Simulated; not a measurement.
**Ar in [Ar]: an all-electron calculation**

Aim: the levels, the sizes of the orbitals and the parts of the energy of neutral argon.

The numbers are computed with a radial shooting solver on a logarithmic mesh, Libxc functionals (scalar-relativistic Kohn-Sham, SCAN, spin-polarised, spherical densities, finite nucleus), except any that are marked as measured or tabulated.

## Step 1: Starting point

```
element            : argon (Z = 18)
charge             : 0
electrons          : 18
configuration      : [Ar]
nuclear rms radius : 3.4274 fm
```

Outer shells as boxes (Hund's rule):

Ar
```
[Ne] core
3s [↑↓]
3p [↑↓][↑↓][↑↓]
```

## Step 2: The calculation

Input:

```text
Z 18
configuration [Ar]
relativity scalar-relativistic
functional scan,scan
spin polarised
nucleus finite rms 3.4274 fm
c 137.035999084
```

Command:

```bash
python run_ks.py task.json out
```

The same process makes all the runs of this session.

What does the calculation give?

The runs gave:

```
                        quantity                     value
                    total energy        -529.48683 hartree
exchange-correlation share of it                    5.87 %
                            −T/E                    1.0053
          highest occupied level            3p, -10.718 eV
    most extended occupied level  3p down, <r> = 1.66 bohr
 radius at density 0.001 e/bohr³                 3.72 bohr
    maxima of the radial density                         3
         ionisation energy, NIST          15.760 (exp.) eV
```

**Reading.** The radial density shows 3 maxima for 3 occupied principal shells. Relativity lifts −T/E to 1.005. The top level binds by 10.718 eV, 68 % of the NIST ionisation energy of 15.760 eV; the potential of a semilocal functional falls off too fast, so its top eigenvalue is too shallow. 

**Sources of the measured values.**

From NIST: ionisation energy of Ar 15.7596 eV.

The run behind this took 0.19 s (wall time) on one thread (processor not recorded).
